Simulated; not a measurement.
# H on a Ta(111) slab cut from the Fm-3m phase: a line through a two-coordinate scan

One line of a two-coordinate grid on H on a Ta(111) slab cut from the Fm-3m phase (3 atoms of substrate and one adsorbate in a 1 × 1 cell): height of H4 above the plane of Ta3 is varied, at position of H4 along the first surface vector, from above Ta3 = 0.49 Å.

Computed with an electronic-structure code (DFT LDA, scalar-relativistic, plane waves, PAW, unless a step's input says otherwise).

5 further runs of the same task are left out: 5 set aside as unsound or not needed. Runs told in other sessions of the task aren't counted.

## (1) The structure to begin with

It takes space group P1 (No. 1, triclinic). The conventional cell has a = 2.927 Å, b = 2.927 Å, c = 21.780 Å, α = 90.00°, β = 90.00°, γ = 120.00°. Around Ta (site symmetry 1) lie 9 Ta at 2.93 Å. Around Ta (site symmetry 1) lie 12 Ta at 2.93 Å. Ta (site symmetry 1) has 1 H at 1.83 Å in its first shell of neighbours. Around H (site symmetry 1) lie 1 Ta at 1.83 Å.

As a file:

```xyz
4
Lattice="2.9274 0.0000 0.0000 -1.4637 2.5352 0.0000 0.0000 0.0000 21.7804" Properties=species:S:1:pos:R:3 pbc="T T T"
Ta    1.4637    0.8451    4.0000
Ta    0.0000    1.6901    6.3902
Ta    0.0000    0.0000    8.7804
H     0.4879    0.0000   10.5404
```

This is the geometry of the first run shown, built on a cell relaxed beforehand with the same method.

## (2) The scan

Atoms count from 1 in the order of the input.

H is moved along a line over the surface and along the normal, above a rigid substrate.

The axes are (1) position of H4 along the first surface vector, from above Ta3: 6 values from 0.00 to 2.44 Å, periodic; (2) height of H4 above the plane of Ta3: 7 values from 0.93 to 3.77 Å.

Nothing else is relaxed. Points are written as (first, second).

## (3) The run at (0.49 Å, 1.76 Å)

The cell repeats along c, and a dipole correction in the vacuum removes the field between the copies.

The input, input.yaml:

```yaml
crystal:
  lattice:
    - [2.9274048678, 0.0, 0.0]
    - [-1.4637024339, 2.5352069827, 0.0]
    - [0.0, 0.0, 21.7804321296]
  atoms:
    - { symbol: Ta, position: [0.6666666667, 0.3333333333, 0.1836510853] }
    - { symbol: Ta, position: [0.3333333333, 0.6666666667, 0.293392529] }
    - { symbol: Ta, position: [0.0, 0.0, 0.4031339726] }
    - { symbol: H, position: [0.1666666667, 0.0, 0.4839404502], spin: 1.0 }
basis:
  ecutwfc: 420
kpoints:
  mp_grid: { grid: [9, 9, 1] }
hamiltonian:
  xc: lda
  pseudopotentials: { kind: paw, paw: { folder: soft_1 } }
scf:
  occupations: { method: gaussian, width: 0.1 }
output:
  forces: true
  eigenvalues: true
  populations: true
magnetization:
  spin_polarized: true
efield:
  axis: 3
  dipole_correction: true
  ramp_width: 0.04
```

Command:

```bash
dft run input.yaml --threads 1 --pin off --max-ram 3072MiB --backend cpu --events-out ev --progress --plain --runs-dir out
```

Standard output, cut to the lines that bear on the results:

```text
Warning: <dir> the record states the generating functional pbe (its physics header spells it `PBE`), which answers neither for hamiltonian.xc's functional nor for the lda family's — results may be inconsistent (PPs are generated against a specific XC)
[...]
Warning: RAYON_NUM_THREADS=1 ignored (pool sized by the plan → 1); use --threads N
[...]
Pseudopotentials: kind: paw
Pseudopotential: Ta, paw, valence charge 13, recommended cutoff 420 eV (normal), <dir>
Pseudopotential: H, paw, valence charge 1, recommended cutoff 420 eV (normal), <dir>
Functional definition: SPW92
[...]
Crystal: 4 atoms, lattice volume = 161.645 Å³
Basis set: ecut = 420 eV, 3133 PW (Γ)
Bands: 25, of which v1, the nominal top of the filled ones, is band 20 counted from 1 (19 counted from 0)
Symmetry: 1 space group operations
k-points: 41 of 81 (time reversal used)
[...]
Starting moments: Σ|m| = 1 μB on 1 of 4 sites
[...]
SCF iter   1: F=—  HF=-29063.136716 eV  |F-HF|=—  |Δ(HF+E_count)|=         —  Δρ=2.22e-2 (↑1.95e-2 ↓2.22e-2)  dr2=2.02e1  dr2_m=1.62e-1  M=0.292 μB ∫|m|=0.404 μB  β_m=0.30  ethr=3.10e-3  p=0.000 e·Å  D=7.96e-7 V/Å  ΔV_dip=-0.00 eV  dr2_dipole=3.63e0  V_vac-E_F(+/−)=7.72/7.72 eV  ⟨swp⟩=7.8 [...]
spin=Collinear: LDOS preconditioning applied to the charge; magnetization (m = ρ↑ − ρ↓) channel mixes plain (no charge-response kernel on spin).
[...]
spin-set hold released at iteration 8 (site moments contracting): the magnetisation degrees of freedom join the quasi-Newton model from the next iteration; the mixer history was flushed
[...]
density mixer auto → msr1: a metal under ldos (density of states about μ 2.54 of a free-electron gas's, 14 screened modes)
[...]
SCF iter  19: F=-29062.160954 eV  HF=-29062.160954 eV  |F-HF|=1.09e-11  |Δ(HF+E_count)|=  1.27e-10  Δρ=7.95e-8 (↑7.95e-8 ↓5.78e-8)  dr2=3.65e-11  dr2_m=5.09e-12  M=0.000 μB ∫|m|=0.000 μB  ethr=1.00e-12  p=-0.053 e·Å  D=-5.96e-2 V/Å  ΔV_dip=1.30 eV  dr2_dipole=7.90e-12  [...]
WARN: the starting moments were not kept: the SCF closed with an absolute magnetisation of 1.0e-5 μB, where they sum to 1 μB in size (1 site). That is at most 0.1 of that sum. Measured as dr2_m measures the in/out step, that magnetisation stands 9.2e-12 eV from none, at or under the [...]
SCF converged after 19 iterations
Magnetization: 0.0000 μB (20.0000 up, 20.0000 down)
Absolute magnetization: 0.0000 μB (∫|ρ↑−ρ↓|, with the PAW one-centre terms)
Spin contamination: 0.0000 ħ² per cell (⟨S²⟩ above its minimum at these occupations)
Per-site moments (μB) at R_I (Å): [(3.919139992551272e-6, 1.2075545079675), (-6.869697792792816e-7, 1.207554507451327), (-3.490281477637481e-7, 0.7533798641941145), (-6.78103790654045e-7, 0.7533798641941145)]
Free energy (F): -29062.160954 eV
[...]
E sigma→0 (E₀):  -29062.147424 eV
Entropy (-TS):   -0.027061 eV (-6.765 meV/atom)
Fermi energy:    2.718418 eV
Dipole field:    D = -0.059585 V/Å  (p = -0.053227 e·Å, saw-weighted, corrected)
Work function:   Φ+ = 6.1729 eV   Φ− = 4.8751 eV
Levels:          The Fermi level and band energies are counted from a zero that moves with the ramp; work functions are not
[...]
--- Forces (eV/Å), atoms counted from 1 ---
  atom   1  Ta    -0.03733295     0.00265469    -0.32354744
  atom   2  Ta     0.24785397    -0.02377526    -0.41551225
  atom   3  Ta    -0.92397631     0.06136759     1.05183699
  atom   4  H      0.71344905    -0.04024011    -0.31283232
[...]
--- Band table (eV; the first three rows and the last of 82) ---
[... band rows left out ...]
[...]
--- Löwdin populations: 4 sites ---
  site symbol       q [e]    m [muB]
     0     Ta     12.9424     0.0000
     1     Ta     12.8695    -0.0000
     2     Ta     12.8476    -0.0000
     3      H      1.0933    -0.0000
  spilling = 0.006179 (of n_electrons = 40.000000)
```

Wall time 58 s (1 thread of Arm Neoverse V2, shared host); peak memory 0.48 GiB.

This gives work function 6.17 eV (top face), 4.88 eV (bottom face); dipole along +c -0.053 e·Å per cell.

## (4) Point (0.49 Å, 2.17 Å)

input.yaml: that of step 3 with these lines changed.

```diff
@@ -9,3 +9,3 @@
     - { symbol: Ta, position: [0.0, 0.0, 0.4031339726] }
-    - { symbol: H, position: [0.1666666667, 0.0, 0.4839404502], spin: 1.0 }
+    - { symbol: H, position: [0.1666666667, 0.0, 0.5027646864], spin: 1.0 }
 basis:
```

Command:

```bash
dft run input.yaml --threads 1 --pin off --max-ram 3072MiB --backend cpu --events-out ev --progress --plain --runs-dir out
```

Standard output, cut to the lines that bear on the results:

```text
Warning: <dir> the record states the generating functional pbe (its physics header spells it `PBE`), which answers neither for hamiltonian.xc's functional nor for the lda family's — results may be inconsistent (PPs are generated against a specific XC)
[...]
Warning: RAYON_NUM_THREADS=1 ignored (pool sized by the plan → 1); use --threads N
[...]
Pseudopotentials: kind: paw
Pseudopotential: Ta, paw, valence charge 13, recommended cutoff 420 eV (normal), <dir>
Pseudopotential: H, paw, valence charge 1, recommended cutoff 420 eV (normal), <dir>
Functional definition: SPW92
[...]
Crystal: 4 atoms, lattice volume = 161.645 Å³
Basis set: ecut = 420 eV, 3133 PW (Γ)
Bands: 25, of which v1, the nominal top of the filled ones, is band 20 counted from 1 (19 counted from 0)
Symmetry: 1 space group operations
k-points: 41 of 81 (time reversal used)
[...]
Starting moments: Σ|m| = 1 μB on 1 of 4 sites
[...]
WARN: the starting moments were not kept: the SCF closed with an absolute magnetisation of 1.2e-5 μB, where they sum to 1 μB in size (1 site). That is at most 0.1 of that sum. Measured as dr2_m measures the in/out step, that magnetisation stands 2.0e-11 eV from none, at or under the [...]
Spin contamination: 0.0000 ħ² per cell (⟨S²⟩ above its minimum at these occupations)
Per-site moments (μB) at R_I (Å): [(3.0925245168952935e-6, 1.2075545079675), (-3.0556352299462045e-7, 1.207554507451327), (8.239772663647254e-7, 0.9174715171376728), (-3.4374585518093313e-6, 0.9174715171376728)]
Free energy (F): -29061.602700 eV
[...]
E sigma→0 (E₀):  -29061.588684 eV
Entropy (-TS):   -0.028031 eV (-7.008 meV/atom)
Fermi energy:    2.735065 eV
Dipole field:    D = -0.059321 V/Å  (p = -0.052992 e·Å, saw-weighted, corrected)
Work function:   Φ+ = 6.1617 eV   Φ− = 4.8697 eV
Levels:          The Fermi level and band energies are counted from a zero that moves with the ramp; work functions are not
[...]
--- Forces (eV/Å), atoms counted from 1 ---
  atom   1  Ta    -0.03203169     0.00008394    -0.29797132
  atom   2  Ta     0.17569388    -0.02692182    -0.26878124
  atom   3  Ta    -0.37165583     0.06767297     2.45449247
  atom   4  H      0.22799419    -0.04083378    -1.88774129
[...]
--- Band table (eV; the first three rows and the last of 82) ---
[... band rows left out ...]
[...]
--- Löwdin populations: 4 sites ---
  site symbol       q [e]    m [muB]
     0     Ta     12.9461     0.0000
     1     Ta     12.8672    -0.0000
     2     Ta     12.8520     0.0000
     3      H      1.0833    -0.0000
  spilling = 0.006286 (of n_electrons = 40.000000)
```

It took 60 s on 1 thread of Arm Neoverse V2, shared host; peak memory 0.48 GiB.

Read from this run: work function 6.16 eV (top face), 4.87 eV (bottom face); dipole along +c -0.053 e·Å per cell.

## (5) The run at (0.49 Å, 2.57 Å)

input.yaml: that of step 4 with these lines changed.

```diff
@@ -9,3 +9,3 @@
     - { symbol: Ta, position: [0.0, 0.0, 0.4031339726] }
-    - { symbol: H, position: [0.1666666667, 0.0, 0.5027646864], spin: 1.0 }
+    - { symbol: H, position: [0.1666666667, 0.0, 0.5211297949], spin: 1.0 }
 basis:
```

Command:

```bash
dft run input.yaml --threads 1 --pin off --max-ram 3072MiB --backend cpu --events-out ev --progress --plain --runs-dir out
```

Standard output, cut to the lines that bear on the results:

```text
Warning: <dir> the record states the generating functional pbe (its physics header spells it `PBE`), which answers neither for hamiltonian.xc's functional nor for the lda family's — results may be inconsistent (PPs are generated against a specific XC)
[...]
Warning: RAYON_NUM_THREADS=1 ignored (pool sized by the plan → 1); use --threads N
[...]
Pseudopotentials: kind: paw
Pseudopotential: Ta, paw, valence charge 13, recommended cutoff 420 eV (normal), <dir>
Pseudopotential: H, paw, valence charge 1, recommended cutoff 420 eV (normal), <dir>
Functional definition: SPW92
[...]
Crystal: 4 atoms, lattice volume = 161.645 Å³
Basis set: ecut = 420 eV, 3133 PW (Γ)
Bands: 25, of which v1, the nominal top of the filled ones, is band 20 counted from 1 (19 counted from 0)
Symmetry: 1 space group operations
k-points: 41 of 81 (time reversal used)
[...]
Starting moments: Σ|m| = 1 μB on 1 of 4 sites
[...]
Per-site moments (μB) at R_I (Å): [(-0.0038526317492807954, 1.2075545079675), (0.0012095568892806375, 1.207554507451327), (-0.011701742819688617, 1.0790598843827053), (0.12945256424750087, 1.0790598843827053)]
Free energy (F): -29060.865675 eV
[...]
E sigma→0 (E₀):  -29060.852682 eV
Entropy (-TS):   -0.025985 eV (-6.496 meV/atom)
Fermi energy:    2.762724 eV
Dipole field:    D = -0.056364 V/Å  (p = -0.050351 e·Å, saw-weighted, corrected)
Work function:   Φ+ = 6.1071 eV   Φ− = 4.8795 eV
Levels:          The Fermi level and band energies are counted from a zero that moves with the ramp; work functions are not
[...]
--- Forces (eV/Å), atoms counted from 1 ---
  atom   1  Ta    -0.01709323    -0.00246706    -0.25248816
  atom   2  Ta     0.10699853    -0.01882701    -0.08828003
  atom   3  Ta    -0.18351884     0.04430396     1.98600242
  atom   4  H      0.09361350    -0.02300987    -1.64524257
[...]
--- Band table (eV; the first three rows and the last of 82) ---
[... band rows left out ...]
[...]
--- Löwdin populations: 4 sites ---
  site symbol       q [e]    m [muB]
     0     Ta     12.9508    -0.0059
     1     Ta     12.8564     0.0043
     2     Ta     12.8708    -0.0351
     3      H      1.0691     0.1520
  spilling = 0.006324 (of n_electrons = 40.000000)
```

It took 73 s on 1 thread of Arm Neoverse V2, shared host; peak memory 0.48 GiB.

This gives work function 6.11 eV (top face), 4.88 eV (bottom face); dipole along +c -0.050 e·Å per cell.

## (6) The run at (0.49 Å, 3.07 Å)

input.yaml: that of step 5 with these lines changed.

```diff
@@ -9,3 +9,3 @@
     - { symbol: Ta, position: [0.0, 0.0, 0.4031339726] }
-    - { symbol: H, position: [0.1666666667, 0.0, 0.5211297949], spin: 1.0 }
+    - { symbol: H, position: [0.1666666667, 0.0, 0.5440861806], spin: 1.0 }
 basis:
```

Command:

```bash
dft run input.yaml --threads 1 --pin off --max-ram 3072MiB --backend cpu --events-out ev --progress --plain --runs-dir out
```

Standard output, cut to the lines that bear on the results:

```text
Warning: <dir> the record states the generating functional pbe (its physics header spells it `PBE`), which answers neither for hamiltonian.xc's functional nor for the lda family's — results may be inconsistent (PPs are generated against a specific XC)
[...]
Warning: RAYON_NUM_THREADS=1 ignored (pool sized by the plan → 1); use --threads N
[...]
Pseudopotentials: kind: paw
Pseudopotential: Ta, paw, valence charge 13, recommended cutoff 420 eV (normal), <dir>
Pseudopotential: H, paw, valence charge 1, recommended cutoff 420 eV (normal), <dir>
Functional definition: SPW92
[...]
Crystal: 4 atoms, lattice volume = 161.645 Å³
Basis set: ecut = 420 eV, 3133 PW (Γ)
Bands: 25, of which v1, the nominal top of the filled ones, is band 20 counted from 1 (19 counted from 0)
Symmetry: 1 space group operations
k-points: 41 of 81 (time reversal used)
[...]
Starting moments: Σ|m| = 1 μB on 1 of 4 sites
[...]
Per-site moments (μB) at R_I (Å): [(0.05462120324153113, 1.2075545079675), (0.029636191864064243, 1.207554507451327), (-0.037982291801591385, 1.207554507451327), (0.6254286526126244, 1.2075545079675)]
Free energy (F): -29060.280334 eV
[...]
E sigma→0 (E₀):  -29060.270157 eV
Entropy (-TS):   -0.020353 eV (-5.088 meV/atom)
Fermi energy:    2.840529 eV
Dipole field:    D = -0.053459 V/Å  (p = -0.047755 e·Å, saw-weighted, corrected)
Work function:   Φ+ = 5.9992 eV   Φ− = 4.8348 eV
Levels:          The Fermi level and band energies are counted from a zero that moves with the ramp; work functions are not
[...]
--- Forces (eV/Å), atoms counted from 1 ---
  atom   1  Ta    -0.00178488    -0.00078747    -0.09275448
  atom   2  Ta     0.00830198    -0.00287953    -0.08081431
  atom   3  Ta    -0.01538903     0.00581818     0.93350513
  atom   4  H      0.00887195    -0.00215129    -0.75994481
[...]
--- Band table (eV; the first three rows and the last of 82) ---
[... band rows left out ...]
[...]
--- Löwdin populations: 4 sites ---
  site symbol       q [e]    m [muB]
     0     Ta     12.9544     0.0844
     1     Ta     12.8407     0.0411
     2     Ta     12.8938    -0.0951
     3      H      1.0580     0.7087
  spilling = 0.006328 (of n_electrons = 40.000000)
```

Run time: 57 s. Hardware: 1 thread of Arm Neoverse V2, shared host; peak memory 0.49 GiB.

From the log: work function 6.00 eV (top face), 4.83 eV (bottom face); dipole along +c -0.048 e·Å per cell.

## (7) Grid point (0.49 Å, 3.77 Å)

input.yaml: that of step 6 with these lines changed.

```diff
@@ -9,3 +9,3 @@
     - { symbol: Ta, position: [0.0, 0.0, 0.4031339726] }
-    - { symbol: H, position: [0.1666666667, 0.0, 0.5440861806], spin: 1.0 }
+    - { symbol: H, position: [0.1666666667, 0.0, 0.5762251206], spin: 1.0 }
 basis:
```

Command:

```bash
dft run input.yaml --threads 1 --pin off --max-ram 3072MiB --backend cpu --events-out ev --progress --plain --runs-dir out
```

Standard output, cut to the lines that bear on the results:

```text
Warning: <dir> the record states the generating functional pbe (its physics header spells it `PBE`), which answers neither for hamiltonian.xc's functional nor for the lda family's — results may be inconsistent (PPs are generated against a specific XC)
[...]
Warning: RAYON_NUM_THREADS=1 ignored (pool sized by the plan → 1); use --threads N
[...]
Pseudopotentials: kind: paw
Pseudopotential: Ta, paw, valence charge 13, recommended cutoff 420 eV (normal), <dir>
Pseudopotential: H, paw, valence charge 1, recommended cutoff 420 eV (normal), <dir>
Functional definition: SPW92
[...]
Crystal: 4 atoms, lattice volume = 161.645 Å³
Basis set: ecut = 420 eV, 3133 PW (Γ)
Bands: 25, of which v1, the nominal top of the filled ones, is band 20 counted from 1 (19 counted from 0)
Symmetry: 1 space group operations
k-points: 41 of 81 (time reversal used)
[...]
Starting moments: Σ|m| = 1 μB on 1 of 4 sites
[...]
Per-site moments (μB) at R_I (Å): [(0.025365573531487134, 1.2075545079675), (0.01158658303161627, 1.207554507451327), (-0.015131009358428952, 1.207554507451327), (0.7892386802778498, 1.2075545079675)]
Free energy (F): -29059.960465 eV
[...]
E sigma→0 (E₀):  -29059.951805 eV
Entropy (-TS):   -0.017320 eV (-4.330 meV/atom)
Fermi energy:    2.790202 eV
Dipole field:    D = -0.056643 V/Å  (p = -0.050600 e·Å, saw-weighted, corrected)
Work function:   Φ+ = 6.1285 eV   Φ− = 4.8948 eV
Levels:          The Fermi level and band energies are counted from a zero that moves with the ramp; work functions are not
[...]
--- Forces (eV/Å), atoms counted from 1 ---
  atom   1  Ta     0.00008778    -0.00005961    -0.04512160
  atom   2  Ta     0.00012514    -0.00005645    -0.02336524
  atom   3  Ta     0.00091886     0.00019514     0.30811127
  atom   4  H     -0.00113191    -0.00007922    -0.23963422
[...]
--- Band table (eV; the first three rows and the last of 82) ---
[... band rows left out ...]
[...]
--- Löwdin populations: 4 sites ---
  site symbol       q [e]    m [muB]
     0     Ta     12.9527     0.0450
     1     Ta     12.8382     0.0165
     2     Ta     12.9188    -0.0421
     3      H      1.0377     0.9053
  spilling = 0.006314 (of n_electrons = 40.000000)
```

Wall time 56 s (1 thread of Arm Neoverse V2, shared host); peak memory 0.49 GiB.

From the log: work function 6.13 eV (top face), 4.89 eV (bottom face); dipole along +c -0.051 e·Å per cell.

## (8) What came out

```
height of H4 above the plane of Ta3 (Å)  step  energy (eV)  slope (eV per Å)  magnetic moment (μB per cell)  work function of the top face (eV)  dipole moment (e·Å)
                                   1.76     3         0.00              0.31                           0.00                               6.173               −0.053
                                   2.17     4         0.56              1.89                           0.00                               6.162               −0.053
                                   2.57     5         1.30              1.65                           0.11                               6.107               −0.050
                                   3.07     6         1.88              0.76                           0.74                               5.999               −0.048
                                   3.77     7         2.20              0.24                           0.92                               6.128               −0.051
```

Energies count from the lowest point of the line. Slopes come from the forces (and the stress, where the cell changes), not from differences of energies.

In words: The highest point computed, at 3.77 Å, lies 2.20 eV above the lowest. This is one cut through a surface in two coordinates; the map's lowest point lies off it. The host is rigid and the atom is kept to this plane, so wells and barriers of the map are not those of diffusion. Spin-orbit coupling is left out for Ta.
